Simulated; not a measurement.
# CHCl₂FGaN: single points with varied inputs, part 2 of 2

Gaussian basis; the settings change from run to run.

### Step 6. B97M-V/def2-TZVPD

Set apart from the defaults: charge +1, multiplicity 2, atoms shaken by 0.03 Å, high accuracy.

in.yaml reads:

```yaml
crystal:
  periodic: [false, false, false]
  atoms:
    - {symbol: N, position_ang: [0.637421, -1.332432, 0.721052]}
    - {symbol: C, position_ang: [0.341901, -0.573493, -0.240850]}
    - {symbol: Cl, position_ang: [0.761078, -0.889993, -1.882858]}
    - {symbol: Ga, position_ang: [-0.678618, 1.035423, 0.042832]}
    - {symbol: F, position_ang: [-1.089741, 2.143075, -1.248513]}
    - {symbol: Cl, position_ang: [-1.302796, 1.684733, 2.001567]}
    - {symbol: H, position_ang: [1.161606, -2.157208, 0.474228]}
basis:
  gaussian: {orbitals: def2-TZVPD}
total_charge: 1
magnetization: {spin_polarized: true, initial_magnetization: 1}
hamiltonian: {xc: {name: B97M-V}}
accuracy: high
output: {forces: true}
```

Started as:

```console
dft run in.yaml --threads 4 --pin off --events-out ev --progress --plain --max-ram 10444MiB
```

Standard output:

```text
Functional definition: B97M-V
  name "B97M-V"
  cite "Mardirossian & Head-Gordon, J. Chem. Phys. 142, 074111 (2015) doi:10.1063/1.4907719"
  cite "Becke, J. Chem. Phys. 107, 8554 (1997) doi:10.1063/1.475007"
  cite "Vydrov & Van Voorhis, J. Chem. Phys. 133, 244103 (2010) doi:10.1063/1.3521275"
  # Of w^i u^j: cxij and so on, Table III.
  parameter cx00 = 1.000
  parameter cx01 = 1.308
  parameter cx02 = 1.901
  parameter cx10 = 0.416
  parameter cx11 = 3.070
  parameter css00 = 1.000
  parameter css02 = -1.855
  parameter css10 = -5.668
  parameter css32 = -20.497
  parameter css42 = -20.364
  parameter cos00 = 1.000
  parameter cos01 = 1.573
  parameter cos03 = -6.298
  parameter cos10 = 2.535
  parameter cos32 = -6.427
  parameter b = 6.0
  parameter c = 0.01
  gx(w, u) = cx00 + cx01*u + cx02*u^2 + (cx10 + cx11*u)*w
  gss(w, u) = css00 + css02*u^2 + css10*w + (css32*w^3 + css42*w^4)*u^2
  gos(w, u) = cos00 + cos01*u + cos03*u^3 + cos10*w + cos32*w^3*u^2
  exchange = spin_sum(e_x_unif_s*gx(b97_w, b97_u_x))
  correlation = spin_sum(e_c_pw_mod_same_spin*gss(b97_w, b97_u_same))
      + integral(e_c_pw_mod_opposite_spin*gos(b97_w_opposite, b97_u_opposite)) + vv10(b, c)
4197 factors; integrals over basis functions are off by at most 6.5e-9 eV
mean field evaluation 1: about -82639.0424 eV, gradient 7.3e1 eV
mean field evaluation 2: about -82483.7150 eV, gradient 1.7e2 eV
mean field evaluation 4: about -82652.2182 eV, gradient 3.6e1 eV
mean field evaluation 8: about -82659.5364 eV, gradient 1.0e1 eV
mean field evaluation 16: about -82660.3003 eV, gradient 5.5e-3 eV
mean field evaluation 32: about -82660.2702 eV, gradient 5.4e-1 eV
mean field evaluation 64: about -82660.2357 eV, gradient 2.5e0 eV
mean field -82660.30026732 eV, -3037.7100056601 hartree, gradient 2.2e-8 eV, S^2 0.754005; 10 other end points of the search recorded, 0 dependent functions left out
the calculation of the forces begins
reference -82660.30027914 eV, -3037.7100060945 hartree; 44, 43 occupied and 225, 226 virtual orbitals, 4197 factors
Total energy: -82660.30027914 eV, -3037.7100060945 hartree
Atom 0 at     0.637421    -1.332432     0.721052 Å, force    -0.704374     1.969434    -3.006895 eV/Å
Atom 1 at     0.341901    -0.573493    -0.240850 Å, force     1.302906    -2.807179     1.711691 eV/Å
Atom 2 at     0.761078    -0.889993    -1.882858 Å, force    -0.195012     0.321657     0.138167 eV/Å
Atom 3 at    -0.678618     1.035423     0.042832 Å, force    -1.474238     2.730975     0.283404 eV/Å
Atom 4 at    -1.089741     2.143075    -1.248513 Å, force     0.399669    -0.980844     0.662143 eV/Å
Atom 5 at    -1.302796     1.684733     2.001567 Å, force     0.224118    -0.318902    -0.624239 eV/Å
Atom 6 at     1.161606    -2.157208     0.474228 Å, force     0.446932    -0.915141     0.835730 eV/Å
Dipole moment:     0.523917    -0.979348     0.140113 e Å
```

Wall time 1.7 min (4 threads of Intel Xeon 6975P-C, shared host); peak memory 3 GiB.

Largest force 3.663 eV/Å, ⟨S²⟩ 0.754.

### Step 7. r2SCANh/cc-pVDZ

in.yaml reads:

```yaml
crystal:
  periodic: [false, false, false]
  atoms:
    - {symbol: N, position_ang: [0.666816, -1.312717, 0.735779]}
    - {symbol: C, position_ang: [0.366903, -0.570223, -0.221582]}
    - {symbol: Cl, position_ang: [0.794275, -0.890438, -1.902447]}
    - {symbol: Ga, position_ang: [-0.652748, 1.081134, 0.114752]}
    - {symbol: F, position_ang: [-1.100149, 2.102072, -1.221716]}
    - {symbol: Cl, position_ang: [-1.269328, 1.737250, 2.023804]}
    - {symbol: H, position_ang: [1.194241, -2.147088, 0.471420]}
basis:
  gaussian: {orbitals: cc-pVDZ}
hamiltonian: {xc: {name: r2SCANh}}
output: {forces: true}
```

Same command.

Standard output:

```text
Functional definition: r2SCANh
  name "r2SCANh"
  cite "Bursch, Neugebauer, Ehlert & Grimme, J. Chem. Phys. 156, 134105 (2022) doi:10.1063/5.0086040"
  cite "Furness, Kaplan, Ning, Perdew & Sun, J. Phys. Chem. Lett. 11, 8208 (2020) doi:10.1021/acs.jpclett.0c02405"
  cite "Furness, Kaplan, Ning, Perdew & Sun, J. Phys. Chem. Lett. 11, 9248 (2020) doi:10.1021/acs.jpclett.0c03077"
  parent r2scan
  parameter a = 0.1
  parameter k0 = 0.174
  parameter k1 = 0.065
  parameter a1 = 4.9479
  exchange = (1 - a)*r2scan_x(k0 = k0, k1 = k1, a1 = a1) + a*exact_x
  correlation = r2scan_c
1157 factors; integrals over basis functions are off by at most 1.1e-3 eV
mean field evaluation 1: about -82673.2700 eV, gradient 5.8e1 eV
mean field evaluation 2: about -82649.3992 eV, gradient 1.2e2 eV
mean field evaluation 4: about -82679.9394 eV, gradient 9.2e0 eV
mean field evaluation 8: about -82680.1892 eV, gradient 8.5e-1 eV
mean field evaluation 16: about -82680.1909 eV, gradient 2.8e-4 eV
mean field -82680.19092857 eV, -3038.4409739786 hartree, gradient 3.2e-5 eV, S^2 0.000000; 0 other end points of the search recorded, 0 dependent functions left out
the calculation of the forces begins
reference -82680.19093923 eV, -3038.4409743703 hartree; 44, 44 occupied and 66, 66 virtual orbitals, 1157 factors
Total energy: -82680.19093923 eV, -3038.4409743703 hartree
Atom 0 at     0.666816    -1.312717     0.735779 Å, force    -0.035415    -0.108851     0.702520 eV/Å
Atom 1 at     0.366903    -0.570223    -0.221582 Å, force    -0.226622     0.400124    -0.060710 eV/Å
Atom 2 at     0.794275    -0.890438    -1.902447 Å, force     0.100241    -0.045879    -0.517685 eV/Å
Atom 3 at    -0.652748     1.081134     0.114752 Å, force     0.184300    -0.317849     0.038855 eV/Å
Atom 4 at    -1.100149     2.102072    -1.221716 Å, force    -0.091084     0.207531    -0.267856 eV/Å
Atom 5 at    -1.269328     1.737250     2.023804 Å, force    -0.067526     0.069381     0.217641 eV/Å
Atom 6 at     1.194241    -2.147088     0.471420 Å, force     0.136106    -0.204458    -0.112764 eV/Å
Dipole moment:     0.243499    -0.414285     0.020710 e Å
```

It took 2.1 s on 4 threads of Intel Xeon 6975P-C, shared host.

Largest force 0.712 eV/Å, dipole 2.31 D.

### Step 8. PBE-QIDH/ANO-RCC-VTZP

Edit in.yaml of step 7 so:

```diff
@@ -11,4 +11,4 @@
 basis:
-  gaussian: {orbitals: cc-pVDZ}
-hamiltonian: {xc: {name: r2SCANh}}
+  gaussian: {orbitals: ANO-RCC-VTZP}
+hamiltonian: {xc: {name: PBE-QIDH}}
 output: {forces: true}
```

The command is unchanged.

Standard output:

```text
Functional definition: PBE-QIDH
  name "PBE-QIDH"
  cite "Brémond, Sancho-García, Pérez-Jiménez & Adamo, J. Chem. Phys. 141, 031101 (2014) doi:10.1063/1.4890314"
  cite "Perdew, Burke & Ernzerhof, Phys. Rev. Lett. 77, 3865 (1996) doi:10.1103/PhysRevLett.77.3865"
  parameter a = 3^(-1/3)
  parameter c = 1/3
  exchange = (1 - a)*pbe_x + a*exact_x
  correlation = (1 - c)*pbe_c + c*(mp2_os + mp2_ss)
1357 factors; integrals over basis functions are off by at most 1.1e-3 eV
mean field evaluation 1: about -83233.7698 eV, gradient 5.1e1 eV
mean field evaluation 2: about -83234.0791 eV, gradient 5.1e1 eV
mean field evaluation 4: about -83238.9793 eV, gradient 4.7e0 eV
mean field evaluation 8: about -83239.0562 eV, gradient 5.8e-1 eV
mean field evaluation 16: about -83239.0581 eV, gradient 1.5e-3 eV
mean field -83239.05808131 eV, -3058.9789630283 hartree, gradient 2.8e-6 eV, S^2 0.000000; 0 other end points of the search recorded, 0 dependent functions left out
22 core orbitals not correlated: weight in the atoms' cores, before any rotation towards them, 1.000 or more for the frozen orbitals, at most 0.000 for the correlated occupied ones
reference -83239.05810221 eV, -3058.9789637960 hartree; 22, 22 occupied and 171, 171 virtual orbitals, 1357 factors
second order -44.32591871 eV of doubles, -0.00000000 eV of singles
the calculation of the forces begins
Total energy: -83253.83340844 eV, -3059.5219462851 hartree
Relativity: scalar
Atom 0 at     0.666816    -1.312717     0.735779 Å, force     0.098751    -0.161160    -0.033395 eV/Å
Atom 1 at     0.366903    -0.570223    -0.221582 Å, force    -0.125559     0.242121    -0.119206 eV/Å
Atom 2 at     0.794275    -0.890438    -1.902447 Å, force    -0.046603     0.032836     0.192242 eV/Å
Atom 3 at    -0.652748     1.081134     0.114752 Å, force    -0.043269     0.101306    -0.143239 eV/Å
Atom 4 at    -1.100149     2.102072    -1.221716 Å, force     0.137870    -0.313044     0.402891 eV/Å
Atom 5 at    -1.269328     1.737250     2.023804 Å, force     0.102317    -0.108274    -0.318670 eV/Å
Atom 6 at     1.194241    -2.147088     0.471420 Å, force    -0.123507     0.206215     0.019377 eV/Å
Dipole moment:     0.247992    -0.420538     0.021123 e Å
```

Wall time 21 s (4 threads of Intel Xeon 6975P-C, shared host); peak memory 0.94 GiB.

Largest force 0.529 eV/Å, dipole 2.35 D.

### Step 9. wB97M-V/def2-TZVP

This run has charge +1, multiplicity 2.

Edit in.yaml of step 8 so:

```diff
@@ -11,4 +11,5 @@
 basis:
-  gaussian: {orbitals: ANO-RCC-VTZP}
-hamiltonian: {xc: {name: PBE-QIDH}}
-output: {forces: true}
+  gaussian: {orbitals: def2-TZVP}
+total_charge: 1
+magnetization: {spin_polarized: true, initial_magnetization: 1}
+hamiltonian: {xc: {name: wB97M-V}}
```

Same command.

Standard output:

```text
Functional definition: wB97M-V
  name "wB97M-V"
  cite "Mardirossian & Head-Gordon, J. Chem. Phys. 144, 214110 (2016) doi:10.1063/1.4952647"
  cite "Becke, J. Chem. Phys. 107, 8554 (1997) doi:10.1063/1.475007"
  cite "Vydrov & Van Voorhis, J. Chem. Phys. 133, 244103 (2010) doi:10.1063/1.3521275"
  # Of w^i u^j: cxij and so on, Table III.
  parameter omega = 0.3/bohr
  parameter cx = 0.15
  parameter cx01 = 1.007
  parameter cx10 = 0.259
  parameter css00 = 0.443
  parameter css04 = -1.437
  parameter css10 = -4.535
  parameter css20 = -3.390
  parameter css43 = 4.278
  parameter cos00 = 1.000
  parameter cos10 = 1.358
  parameter cos20 = 2.924
  parameter cos21 = -8.812
  parameter cos60 = -1.390
  parameter cos61 = 9.142
  parameter b = 6.0
  parameter c = 0.01
  gx(w, u) = 1 - cx + cx01*u + cx10*w
  gss(w, u) = css00 + css04*u^4 + css10*w + css20*w^2 + css43*w^4*u^3
  gos(w, u) = cos00 + cos10*w + (cos20 + cos21*u)*w^2 + (cos60 + cos61*u)*w^6
  exchange = spin_sum(e_x_unif_sr(omega)*gx(b97_w, b97_u_x)) + cx*exact_x_sr(omega) + exact_x_lr(omega)
  correlation = spin_sum(e_c_pw_mod_same_spin*gss(b97_w, b97_u_same))
      + integral(e_c_pw_mod_opposite_spin*gos(b97_w_opposite, b97_u_opposite)) + vv10(b, c)
1464 factors; their error is unknown
277 factors; integrals over basis functions are off by at most 2.3e-5 eV
mean field evaluation 1: about -82661.1706 eV, gradient 5.6e1 eV
mean field evaluation 2: about -82645.5464 eV, gradient 8.9e1 eV
mean field evaluation 4: about -82672.1274 eV, gradient 3.8e0 eV
mean field evaluation 8: about -82672.2728 eV, gradient 6.9e-1 eV
mean field evaluation 16: about -82672.3739 eV, gradient 1.2e-1 eV
mean field evaluation 32: about -82672.5308 eV, gradient 2.0e-4 eV
mean field -82672.53083071 eV, -3038.1594705746 hartree, gradient 4.2e-5 eV, S^2 0.760405; 6 other end points of the search recorded, 0 dependent functions left out
reference -82672.53087612 eV, -3038.1594722432 hartree; 44, 43 occupied and 177, 178 virtual orbitals, 1464 factors
Total energy: -82672.53087612 eV, -3038.1594722432 hartree
```

It took 37 s on 4 threads of Intel Xeon 6975P-C, shared host; peak memory 1.9 GiB.

⟨S²⟩ 0.760.

### Step 10. The runs in one table

```
                level  charge  multiplicity  geometry  functions  energy (eV)     time
 wB97M-V/ANO-RCC-VTZP       0             3   relaxed        215   -83276.243     56 s
     wPBEh/cc-pVTZ-DK       0             1    shaken        215   -83266.645      4 s
       revPBE0/6-31G*       0             1   relaxed        120   -82667.116    0.9 s
     B97/ANO-RCC-VTZP       0             1   relaxed        215   -83280.182      6 s
    B97M-V/def2-TZVPD       1             2    shaken        269   -82660.300  1.7 min
      r2SCANh/cc-pVDZ       0             1   relaxed        110   -82680.191    2.1 s
PBE-QIDH/ANO-RCC-VTZP       0             1   relaxed        215   -83253.833     21 s
    wB97M-V/def2-TZVP       1             2   relaxed        221   -82672.531     37 s
```

### Step 11. Outcome

The summary covers parts 1 to 2.

| quantity | value |
| --- | --- |
| runs | 8 |
| quickest | revPBE0/6-31G*, 0.9 s |
| slowest | B97M-V/def2-TZVPD, 1.7 min |
| spread of total energies, same state and geometry | 613.1 eV |
| dipole, same state and geometry | 2.29 to 2.35 D |

B97M-V/def2-TZVPD took 114 times as long as revPBE0/6-31G*. The jobs differ in tasks and options as well as level. Total energies at one charge and spin differ by 613 eV between levels, so only differences within one level mean anything. Some of these runs are scalar-relativistic and others not, which shifts the totals of all-electron atoms past neon by several eV an atom and more; core potentials, where a basis has them, take the core out of the total altogether. At the PBE0-D4/def2-TZVP geometry and in the same state, the sound runs without point charges leave forces up to 0.71 eV/Å (r2SCANh/cc-pVDZ), against 15.9 eV/Å where the atoms were moved. At that geometry and state the dipole changes by 3 % between the lowest and highest value.
